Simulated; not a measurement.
# Li3Mg: energies, forces and stress near the listed structure

How do energy, forces, pressure and gap of Li3Mg change under further strains and shifts, swapped elements? Each case is one self-consistent run.

Program: an electronic-structure code. Level of theory: DFT PBEsol, scalar-relativistic, plane waves, PAW. These are calculated values, not measurements.

## (1) The structure to begin with

The structure is cubic, space group Pm-3m (No. 221). The conventional cell has a = 4.303 Å, b = 4.303 Å, c = 4.303 Å, α = 90.00°, β = 90.00°, γ = 90.00°. Around Li (site symmetry 4/mmm) lie 8 Li at 3.04 Å and 4 Mg at 3.04 Å. Mg (site symmetry m-3m) is surrounded by 12 Li at 3.04 Å.

Structure file:

```xyz
4
Lattice="4.3034 0.0000 0.0000 0.0000 4.3034 0.0000 0.0000 0.0000 4.3034" Properties=species:S:1:pos:R:3 pbc="T T T"
Li    2.1517    2.1517    0.0000
Li    2.1517    0.0000    2.1517
Li    0.0000    2.1517    2.1517
Mg    0.0000    0.0000    0.0000
```

The structure comes from the Materials Project (structure only).

## (2) A distortion that keeps the symmetry

What differs from the listed cell: strain xx, yy, zz, yz, xz, xy = -4.0, -4.0, -4.0, +0.0, +0.0, +0.0 %.

input.yaml

```yaml
crystal:
  lattice:
    - [4.1328104831, 0.0, 0.0]
    - [0.0, 4.1328104831, 0.0]
    - [0.0, 0.0, 4.1328104831]
  atoms:
    - { symbol: Li, position: [0.5, 0.5, 0.0] }
    - { symbol: Li, position: [0.5, 0.0, 0.5] }
    - { symbol: Li, position: [0.0, 0.5, 0.5] }
    - { symbol: Mg, position: [0.0, 0.0, 0.0] }
basis:
  ecutwfc: 420
kpoints:
  mp_grid: { grid: [10, 10, 10] }
hamiltonian:
  xc: pbesol
scf:
  occupations: { method: gaussian, width: 0.1 }
output:
  forces: true
  stress: true
  eigenvalues: true
  populations: true
```

On the command line:

```
$ dft run input.yaml --threads 1 --pin off --max-ram 1331MiB --backend cpu --events-out ev --progress --plain --runs-dir out
```

The log of the run, shortened:

```text
Warning: RAYON_NUM_THREADS=1 ignored (pool sized by the plan → 1); use --threads N
[...]
Pseudopotentials: kind: paw
Pseudopotential: Li, paw, valence charge 3, recommended cutoff 420 eV (normal), Li.paw
Pseudopotential: Mg, paw, valence charge 10, recommended cutoff 420 eV (normal), Mg.paw
Functional definition: PBEsol
[...]
Crystal: 4 atoms, lattice volume = 70.589 Å³
Basis set: ecut = 420 eV, 1357 PW (Γ), exchange–correlation on 60×60×60 points (8 copies of the dense FFT grid, shifted against one another)
Bands: 14, of which v1, the nominal top of the filled ones, is band 10 counted from 1 (9 counted from 0)
Symmetry: 48 space group operations
Space group: Pm-3m (ITA 221), of the structure as read, at distance tolerance 4.1e-5 Å
k-points: 56 of 1000
[...]
SCF iter   1: F=—  HF=-2521.084184 eV  |F-HF|=—  |Δ(HF+E_count)|=         —  Δρ=2.39e-3  dr2=5.87e-3  ethr=1.77e-3  ⟨swp⟩=4.8  Hψ=4070  notcnv=0
[...]
SCF iter   6: F=-2521.080240 eV  HF=-2521.080240 eV  |F-HF|=3.44e-10  |Δ(HF+E_count)|=   4.47e-8  Δρ=3.74e-6  dr2=6.85e-9  ethr=2.41e-10  ⟨swp⟩=5.3  Hψ=3091  notcnv=0
[...]
SCF converged after 6 iterations
Free energy (F): -2521.080240 eV
[...]
E sigma→0 (E₀):  -2521.075360 eV
Entropy (-TS):   -0.009761 eV (-2.440 meV/atom)
Fermi energy:    2.959668 eV
[...]
--- Forces (eV/Å), atoms counted from 1 ---
  atom   1  Li    -0.00000000     0.00000000     0.00000000
  atom   2  Li    -0.00000000    -0.00000000     0.00000000
  atom   3  Li     0.00000000    -0.00000000    -0.00000000
  atom   4  Mg    -0.00000000     0.00000000     0.00000000
[...]
--- Stress (GPa, compression-positive) ---
        2.961289       0.000000       0.000000
       -0.000000       2.961289       0.000000
        0.000000       0.000000       2.961289
  P = ⅓ Tr σ = 2.9613 GPa (29.613 kbar)
--- Band table (eV; the first three rows and the last of 56) ---
  k-point 0: bands = ["-72.4218", "-42.5005", "-42.4674", "-42.4674", "-39.3643", "-39.3643", "-39.3643", "-1.9721", "4.2336", "4.2336", "4.2336", "7.1342", "7.1342", "7.1343"]
[...]
--- Löwdin populations: 4 sites ---
  site symbol       q [e]
     0     Li      3.0028
     1     Li      3.0028
     2     Li      3.0028
     3     Mg      9.2534
  spilling = 0.038860 (of n_electrons = 19.000000)
```

Wall time 7.1 s (1 thread of an x86-64 CPU, shared host); peak memory 0.35 GiB.

Site by site:

```csv
atom,Löwdin electrons
Li1,3.00
Li2,3.00
Li3,3.00
Mg4,9.25
```

The Löwdin counts miss 0.74 of the 19 electrons, which the atomic orbitals do not span, so they are no charges.

## (3) Strain and moves within the space group

Against the listed cell: strain xx, yy, zz, yz, xz, xy = -1.3, -1.3, -1.3, +0.0, +0.0, +0.0 %.

input.yaml, as its differences from that of step 2:

```diff
@@ -2,5 +2,5 @@
   lattice:
-    - [4.1328104831, 0.0, 0.0]
-    - [0.0, 4.1328104831, 0.0]
-    - [0.0, 0.0, 4.1328104831]
+    - [4.2493907257, 0.0, 0.0]
+    - [0.0, 4.2493907257, 0.0]
+    - [0.0, 0.0, 4.2493907257]
   atoms:
@@ -22,2 +22,5 @@
   eigenvalues: true
-  populations: true
+  write_density: true
+  write_potential: true
+  elf: true
+  volumetric_format: npy
```

On the command line:

```
$ dft run input.yaml --threads 1 --pin off --max-ram 1331MiB --backend cpu --events-out ev --progress --plain --runs-dir out
```

The log of the run:

```text
Warning: RAYON_NUM_THREADS=1 ignored (pool sized by the plan → 1); use --threads N
Engine: dft, x86_64-unknown-linux-gnu
Pseudopotentials: kind: paw
Pseudopotential: Li, paw, valence charge 3, recommended cutoff 420 eV (normal), Li.paw
Pseudopotential: Mg, paw, valence charge 10, recommended cutoff 420 eV (normal), Mg.paw
Functional definition: PBEsol
  exchange = pbesol_x
  correlation = pbesol_c
Crystal: 4 atoms, lattice volume = 76.733 Å³
Basis set: ecut = 420 eV, 1503 PW (Γ), exchange–correlation on 60×60×60 points (8 copies of the dense FFT grid, shifted against one another)
Bands: 14, of which v1, the nominal top of the filled ones, is band 10 counted from 1 (9 counted from 0)
Symmetry: 48 space group operations
Space group: Pm-3m (ITA 221), of the structure as read, at distance tolerance 4.2e-5 Å
k-points: 56 of 1000
Non-local potential: Li, projectors of the file, l = 0: 3, l = 1: 2, l = 2: 1
Non-local potential: Mg, projectors of the file, l = 0: 3, l = 1: 2, l = 2: 1
PAW form: soft (Blöchl's): semilocal exchange-correlation on the pseudo side does not see the compensation charge
PAW frozen core: Mg, regenerated for the run's functional, and the local potential with it (the file was generated under x = pbe(κ = 0.804, μ = 0.2195149727645171), c = pbe(β = 0.06672455060314922))
PAW one-centre angular grid: Li, 110 points (default); XC on 64 Gauss nodes
PAW one-centre angular grid: Mg, 110 points (default); XC on 64 Gauss nodes
Initial density: superposition of atomic densities (neutral atoms: chi_scale 0, normalization atom), corrected by the library's trained network
Initial wavefunctions: pseudopotential atomic-orbital guess
Functional: x = pbesol(κ = 0.804, μ = 0.12345679012345678), c = pbesol(β = 0.046)
SCF iter   1: F=—  HF=-2521.154308 eV  |F-HF|=—  |Δ(HF+E_count)|=         —  Δρ=2.00e-3  dr2=3.98e-3  ethr=1.77e-3  ⟨swp⟩=4.8  Hψ=4014  notcnv=0
preconditioner: auto → Kerker (q_TF=auto, 2.162 Å⁻¹)  [metal: Δε(μ)=0.072 eV  Ē_g=4.890 eV  σ=0.100 eV  W_gap=0.37  n_scr=18 (ndim 8)  ℏωp=9.5 eV  f_vac=0.000  D(μ)=1.92/eV (n_scr^D=18)]
SCF iter   2: F=—  HF=-2521.151737 eV  |F-HF|=—  |Δ(HF+E_count)|=   2.57e-3  Δρ=1.10e-3  dr2=1.69e-3  ethr=2.09e-5  ⟨swp⟩=1.6  Hψ=1388  notcnv=0
SCF iter   3: F=—  HF=-2521.151069 eV  |F-HF|=—  |Δ(HF+E_count)|=   6.68e-4  Δρ=2.72e-4  dr2=1.57e-4  ethr=8.90e-6  ⟨swp⟩=2.4  Hψ=1231  notcnv=0
SCF iter   4: F=—  HF=-2521.151028 eV  |F-HF|=—  |Δ(HF+E_count)|=   4.08e-5  Δρ=1.01e-4  dr2=2.48e-6  ethr=8.26e-7  ⟨swp⟩=2.9  Hψ=1294  notcnv=0
SCF iter   5: F=—  HF=-2521.150975 eV  |F-HF|=—  |Δ(HF+E_count)|=   5.38e-5  Δρ=3.13e-5  dr2=2.81e-7  ethr=1.31e-8  ⟨swp⟩=2.0  Hψ=1200  notcnv=0
SCF iter   6: F=-2521.150974 eV  HF=-2521.150974 eV  |F-HF|=7.46e-9  |Δ(HF+E_count)|=   2.59e-7  Δρ=5.65e-6  dr2=1.47e-8  ethr=5.26e-10  ⟨swp⟩=9.0  Hψ=4897  notcnv=0
SCF 1 converged in 6 iterations: F = -2521.150974 eV  dr2 = 1.47e-8
SCF converged after 6 iterations
Free energy (F): -2521.150974 eV
Harris-Foulkes:  -2521.150974 eV  (|F-HF|=7.46e-9)
Internal energy: -2521.141161 eV  (E = F + TS)
E sigma→0 (E₀):  -2521.146068 eV
Entropy (-TS):   -0.009813 eV (-2.453 meV/atom)
Fermi energy:    2.558775 eV
--- Per-component energies (eV) ---
  E_band       = -640.051977
  E_kinetic    = 139.447773
  E_local      = -2196.539269  (includes V_loc(G=0)·N_el)
  E_nonlocal   = -2.861145
  E_hartree    = 778.744107
  E_xc         = -58.339001
  E_vxc        = -75.611653  (∫ρ·V_xc dr)
  E_paw        = -340.174454  (= ΣΔE_a)
  E_vpaw       = -61.973237  (= ΣTr[D̂ρ^β])
  E_aug_tail   = 0.000024  (compensation charges beyond the density's cutoff)
  E_ewald      = -841.478058
  E_core_change = 0.058862  (= ΣΔE_core)
  E_smearing   = -0.009813  (= −TS)
  E_closure    = 0.000000  (closes the sum)
  Σ components = -2521.150974   (vs F -2521.150974, Δ=0.00e0)
--- Forces (eV/Å), atoms counted from 1 ---
  atom   1  Li     0.00000000    -0.00000000    -0.00000000
  atom   2  Li     0.00000000    -0.00000000    -0.00000000
  atom   3  Li     0.00000000     0.00000000     0.00000000
  atom   4  Mg     0.00000000     0.00000000    -0.00000000
  max |Σ_I F_I| component: 1.08e-29 eV/Å
--- Stress (GPa, compression-positive) ---
        0.854142      -0.000000       0.000000
       -0.000000       0.854142       0.000000
        0.000000       0.000000       0.854142
  P = ⅓ Tr σ = 0.8541 GPa (8.541 kbar)
--- Band table (eV; the first three rows and the last of 56) ---
  k-point 0: bands = ["-72.9593", "-43.0536", "-43.0297", "-43.0297", "-39.9014", "-39.9014", "-39.9014", "-2.2189", "3.7674", "3.7674", "3.7674", "6.3766", "6.5200", "6.5200"]
  k-point 1: bands = ["-72.9593", "-43.0531", "-43.0302", "-43.0297", "-39.9014", "-39.9014", "-39.9014", "-2.1542", "3.2227", "3.8469", "3.8469", "6.4628", "6.4846", "7.1704"]
  k-point 2: bands = ["-72.9593", "-43.0516", "-43.0317", "-43.0297", "-39.9015", "-39.9014", "-39.9014", "-1.9622", "2.2544", "4.0854", "4.0854", "6.3957", "6.5688", "8.6006"]
  k-point 55: bands = ["-72.9593", "-43.0374", "-43.0374", "-43.0374", "-39.9017", "-39.9017", "-39.9017", "1.9774", "1.9774", "1.9774", "2.5650", "2.7651", "5.1573", "5.1573"]
```

It took 8.1 s on 1 thread of an x86-64 CPU, shared host; peak memory 0.35 GiB.

Density in the ac plane at y = 0.000 (fractional), which holds Li and Mg.

Ten even steps from '0' (0.06 e/Å³) to '9' (31.41 e/Å³):
```
752000000000000000000025
220000000000000000000002
000000000000000000000000
000000000000000000000000
000000000000000000000000
000000000000000000000000
000000000000000000000000
000000000000000000000000
000000000001210000000000
000000000012221000000000
000000000001210000000000
000000000000000000000000
000000000000000000000000
000000000000000000000000
000000000000000000000000
000000000000000000000000
000000000000000000000000
220000000000000000000002
752000000000000000000025
973100000000000000000137
```
Columns run along a and rows up along c, over one cell in 24 and 20 even steps from the bottom left corner. Atoms in the plane (fractional): Li at (0.50, 0.50), Mg at (0.00, 0.00).

ELF in the same plane.

Values, 12 rows by 12 columns:
```
0.39 0.43 0.13 0.20 0.61 0.66 0.65 0.66 0.61 0.20 0.13 0.43
0.22 0.13 0.09 0.41 0.62 0.59 0.55 0.59 0.62 0.41 0.09 0.13
0.14 0.20 0.41 0.57 0.47 0.26 0.18 0.26 0.47 0.57 0.41 0.20
0.58 0.61 0.62 0.47 0.13 0.04 0.09 0.04 0.13 0.47 0.62 0.61
0.67 0.66 0.59 0.26 0.04 0.49 0.91 0.49 0.04 0.26 0.59 0.66
0.67 0.65 0.55 0.18 0.09 0.91 1.00 0.91 0.09 0.18 0.55 0.65
0.67 0.66 0.59 0.26 0.04 0.49 0.91 0.49 0.04 0.26 0.59 0.66
0.58 0.61 0.62 0.47 0.13 0.04 0.09 0.04 0.13 0.47 0.62 0.61
0.14 0.20 0.41 0.57 0.47 0.26 0.18 0.26 0.47 0.57 0.41 0.20
0.22 0.13 0.09 0.41 0.62 0.59 0.55 0.59 0.62 0.41 0.09 0.13
0.39 0.43 0.13 0.20 0.61 0.66 0.65 0.66 0.61 0.20 0.13 0.43
0.18 0.39 0.22 0.14 0.58 0.67 0.67 0.67 0.58 0.14 0.22 0.39
```
Columns run along a and rows up along c, over one cell in 12 and 12 even steps from the bottom left corner. Atoms in the plane (fractional): Li at (0.50, 0.50), Mg at (0.00, 0.00).

Both are smooth fields of the valence electrons: close to the nuclei they are not physical.

Outside the cores ELF peaks at 0.72 between the atoms, 2.1 Å from Li.

## (4) Changing settings: ecutwfc 25.7 Ry

input.yaml, as its differences from that of step 3:

```diff
@@ -11,3 +11,3 @@
 basis:
-  ecutwfc: 420
+  ecutwfc: "25.7 Ry"
 kpoints:
@@ -20,7 +20,3 @@
   forces: true
+  eigenvalues: true
   stress: true
-  eigenvalues: true
-  write_density: true
-  write_potential: true
-  elf: true
-  volumetric_format: npy
```

On the command line:

```
$ dft run input.yaml --threads 1 --pin off --max-ram 1331MiB --backend cpu --events-out ev --progress --plain --runs-dir out
```

The log of the run, shortened:

```text
Warning: basis.ecutwfc = 349.6663132609458 eV is below the records' recommended 420 eV, and the density's cutoff is lower with it unless basis.ecutrho_ratio is high enough to keep the records' density cutoff: compare with a run at a higher cutoff
Warning: RAYON_NUM_THREADS=1 ignored (pool sized by the plan → 1); use --threads N
[...]
Pseudopotentials: kind: paw
Pseudopotential: Li, paw, valence charge 3, recommended cutoff 420 eV (normal), Li.paw
Pseudopotential: Mg, paw, valence charge 10, recommended cutoff 420 eV (normal), Mg.paw
Functional definition: PBEsol
[...]
Crystal: 4 atoms, lattice volume = 76.733 Å³
Basis set: ecut = 349.6663132609458 eV, 1141 PW (Γ), exchange–correlation on 54×54×54 points (8 copies of the dense FFT grid, shifted against one another)
Bands: 14, of which v1, the nominal top of the filled ones, is band 10 counted from 1 (9 counted from 0)
Symmetry: 48 space group operations
Space group: Pm-3m (ITA 221), of the structure as read, at distance tolerance 4.2e-5 Å
k-points: 56 of 1000
[...]
SCF iter   1: F=—  HF=-2521.152814 eV  |F-HF|=—  |Δ(HF+E_count)|=         —  Δρ=2.02e-3  dr2=3.99e-3  ethr=1.77e-3  ⟨swp⟩=4.7  Hψ=3946  notcnv=0
[...]
SCF iter   6: F=-2521.149423 eV  HF=-2521.149423 eV  |F-HF|=2.07e-9  |Δ(HF+E_count)|=   5.64e-7  Δρ=5.72e-6  dr2=1.33e-8  ethr=5.26e-10  ⟨swp⟩=5.8  Hψ=3452  notcnv=0
[...]
SCF converged after 6 iterations
Free energy (F): -2521.149423 eV
[...]
E sigma→0 (E₀):  -2521.144515 eV
Entropy (-TS):   -0.009815 eV (-2.454 meV/atom)
Fermi energy:    2.558827 eV
[...]
--- Forces (eV/Å), atoms counted from 1 ---
  atom   1  Li     0.00000000    -0.00000000     0.00000000
  atom   2  Li     0.00000000    -0.00000000    -0.00000000
  atom   3  Li     0.00000000     0.00000000     0.00000000
  atom   4  Mg     0.00000000     0.00000000    -0.00000000
[...]
--- Stress (GPa, compression-positive) ---
        0.854294      -0.000000       0.000000
       -0.000000       0.854294       0.000000
        0.000000       0.000000       0.854294
  P = ⅓ Tr σ = 0.8543 GPa (8.543 kbar)
--- Band table (eV; the first three rows and the last of 56) ---
  k-point 0: bands = ["-72.9634", "-43.0537", "-43.0297", "-43.0297", "-39.9057", "-39.9057", "-39.9057", "-2.2188", "3.7674", "3.7674", "3.7674", "6.3771", "6.5202", "6.5202"]
[...]
```

Wall time 4.8 s (1 thread of an x86-64 CPU, shared host); peak memory 0.34 GiB.

```csv
run,ending,energy change,pressure (GPa),gap (eV),force (eV/Å),cycles,time
step 3,converged,0,0.9,0.00,0.00,6,8.1 s
variant,converged,+0.4 meV/atom,0.9,0.00,0.00,6,4.8 s
```

Changing the cutoff leaves the energy as it was (+0.4 meV/atom).

## (5) One element swapped, cell strained: Li → Cs, probe on a coarse mesh

Against the listed cell: Cs takes all sites of Li, and lengths are scaled by 1.398 as a first guess of the size; strain xx, yy, zz, yz, xz, xy = -1.5, -1.5, -1.5, +0.0, +0.0, +0.0 %.

input.yaml

```yaml
crystal:
  lattice:
    - [5.9218102248, 0.0, 0.0]
    - [0.0, 5.9218102248, 0.0]
    - [0.0, 0.0, 5.9218102248]
  atoms:
    - { symbol: Cs, position: [0.5, 0.5, 0.0] }
    - { symbol: Cs, position: [0.5, 0.0, 0.5] }
    - { symbol: Cs, position: [0.0, 0.5, 0.5] }
    - { symbol: Mg, position: [0.0, 0.0, 0.0] }
basis:
  ecutwfc: 420
kpoints:
  mp_grid: { grid: [4, 4, 4] }
hamiltonian:
  xc: pbesol
scf:
  occupations: { method: gaussian, width: 0.1 }
output:
  forces: true
  stress: true
  eigenvalues: true
```

On the command line:

```
$ dft run input.yaml --threads 1 --pin off --max-ram 1331MiB --backend cpu --events-out ev --progress --plain --runs-dir out
```

The log of the run, shortened:

```text
[...]
SCF converged after 7 iterations
Free energy (F): -18668.362498 eV
[...]
E sigma→0 (E₀):  -18668.349313 eV
Entropy (-TS):   -0.026370 eV (-6.592 meV/atom)
Fermi energy:    5.588239 eV
[...]
--- Forces (eV/Å), atoms counted from 1 ---
  atom   1  Cs     0.00000000    -0.00000000     0.00000000
  atom   2  Cs    -0.00000000    -0.00000000    -0.00000000
  atom   3  Cs     0.00000000     0.00000000     0.00000000
  atom   4  Mg    -0.00000000    -0.00000000    -0.00000000
[...]
--- Stress (GPa, compression-positive) ---
        1.793062      -0.000000       0.000000
        0.000000       1.793062       0.000000
        0.000000       0.000000       1.793062
  P = ⅓ Tr σ = 1.7931 GPa (17.931 kbar)
--- Band table (eV; the first three rows and the last of 10) ---
  k-point 0: bands = ["-70.6543", "-37.5993", "-37.5993", "-37.5993", "-18.0289", "-17.8484", "-17.8484", "-5.2907", "-5.2907", "-5.2907", "-4.6181", "-4.6181", "-4.6181", "-4.3646", "-4.3646", "-4.3646", "2.2512", "4.5235", "5.9628", "5.9628", "6.5065", "6.5065", "6.5065"]
[...]
```

It took 6.8 s on 1 thread of an x86-64 CPU, shared host; peak memory 0.42 GiB.

## (6) Substitution of an element, cell strained: Li → Cs

input.yaml, as its differences from that of step 5:

```diff
@@ -13,3 +13,3 @@
 kpoints:
-  mp_grid: { grid: [4, 4, 4] }
+  mp_grid: { grid: [8, 8, 8] }
 hamiltonian:
```

On the command line:

```
$ dft run input.yaml --threads 1 --pin off --max-ram 1331MiB --backend cpu --events-out ev --progress --plain --runs-dir out
```

The log of the run, shortened:

```text
Warning: RAYON_NUM_THREADS=1 ignored (pool sized by the plan → 1); use --threads N
[...]
Pseudopotentials: kind: paw
Pseudopotential: Cs, paw, valence charge 9, recommended cutoff 420 eV (normal), Cs.paw
Pseudopotential: Mg, paw, valence charge 10, recommended cutoff 420 eV (normal), Mg.paw
Functional definition: PBEsol
[...]
Crystal: 4 atoms, lattice volume = 207.665 Å³
Basis set: ecut = 420 eV, 3959 PW (Γ), exchange–correlation on 80×80×80 points (8 copies of the dense FFT grid, shifted against one another)
Bands: 23, of which v1, the nominal top of the filled ones, is band 19 counted from 1 (18 counted from 0)
Symmetry: 48 space group operations
Space group: Pm-3m (ITA 221), of the structure as read, at distance tolerance 5.9e-5 Å
k-points: 35 of 512
[...]
SCF iter   1: F=—  HF=-18668.373464 eV  |F-HF|=—  |Δ(HF+E_count)|=         —  Δρ=1.77e-3  dr2=2.00e-2  ethr=1.77e-3  ⟨swp⟩=7.3  Hψ=4015  notcnv=0
[...]
SCF iter   7: F=-18668.370475 eV  HF=-18668.370475 eV  |F-HF|=1.47e-9  |Δ(HF+E_count)|=   2.26e-9  Δρ=1.57e-6  dr2=7.20e-9  ethr=2.70e-10  ⟨swp⟩=7.3  Hψ=3757  notcnv=0
[...]
SCF converged after 7 iterations
Free energy (F): -18668.370475 eV
[...]
E sigma→0 (E₀):  -18668.355313 eV
Entropy (-TS):   -0.030325 eV (-7.581 meV/atom)
Fermi energy:    5.576819 eV
[...]
--- Forces (eV/Å), atoms counted from 1 ---
  atom   1  Cs     0.00000000    -0.00000000     0.00000000
  atom   2  Cs     0.00000000    -0.00000000     0.00000000
  atom   3  Cs     0.00000000     0.00000000    -0.00000000
  atom   4  Mg    -0.00000000    -0.00000000     0.00000000
[...]
--- Stress (GPa, compression-positive) ---
        1.769020       0.000000       0.000000
       -0.000000       1.769020       0.000000
        0.000000       0.000000       1.769020
  P = ⅓ Tr σ = 1.7690 GPa (17.690 kbar)
--- Band table (eV; the first three rows and the last of 35) ---
[... band rows left out ...]
[...]
```

Run time: 19 s. Hardware: 1 thread of an x86-64 CPU, shared host; peak memory 0.49 GiB.

## (7) All points side by side

| step | case | energy (meV/atom) | pressure (GPa) | largest force (eV/Å) | gap on the mesh (eV) |
| --- | --- | --- | --- | --- | --- |
| 2 | a distortion that keeps the symmetry | +0.0 | 3.0 | 0.00 | 0.00 |
| 3 | strain and moves within the space group | -17.7 | 0.9 | 0.00 | 0.00 |
| 6 | substitution of an element, cell strained: Li → Cs | n/a | 1.8 | 0.00 | 0.00 |

Energies are counted from step 2, with the smearing taken to zero. Other atoms or functionals have another zero of energy (n/a). A gap of 0.00 means none on the mesh at this level.

**Reading.** The distorted cells of the listed formula and level show no gap on the mesh.
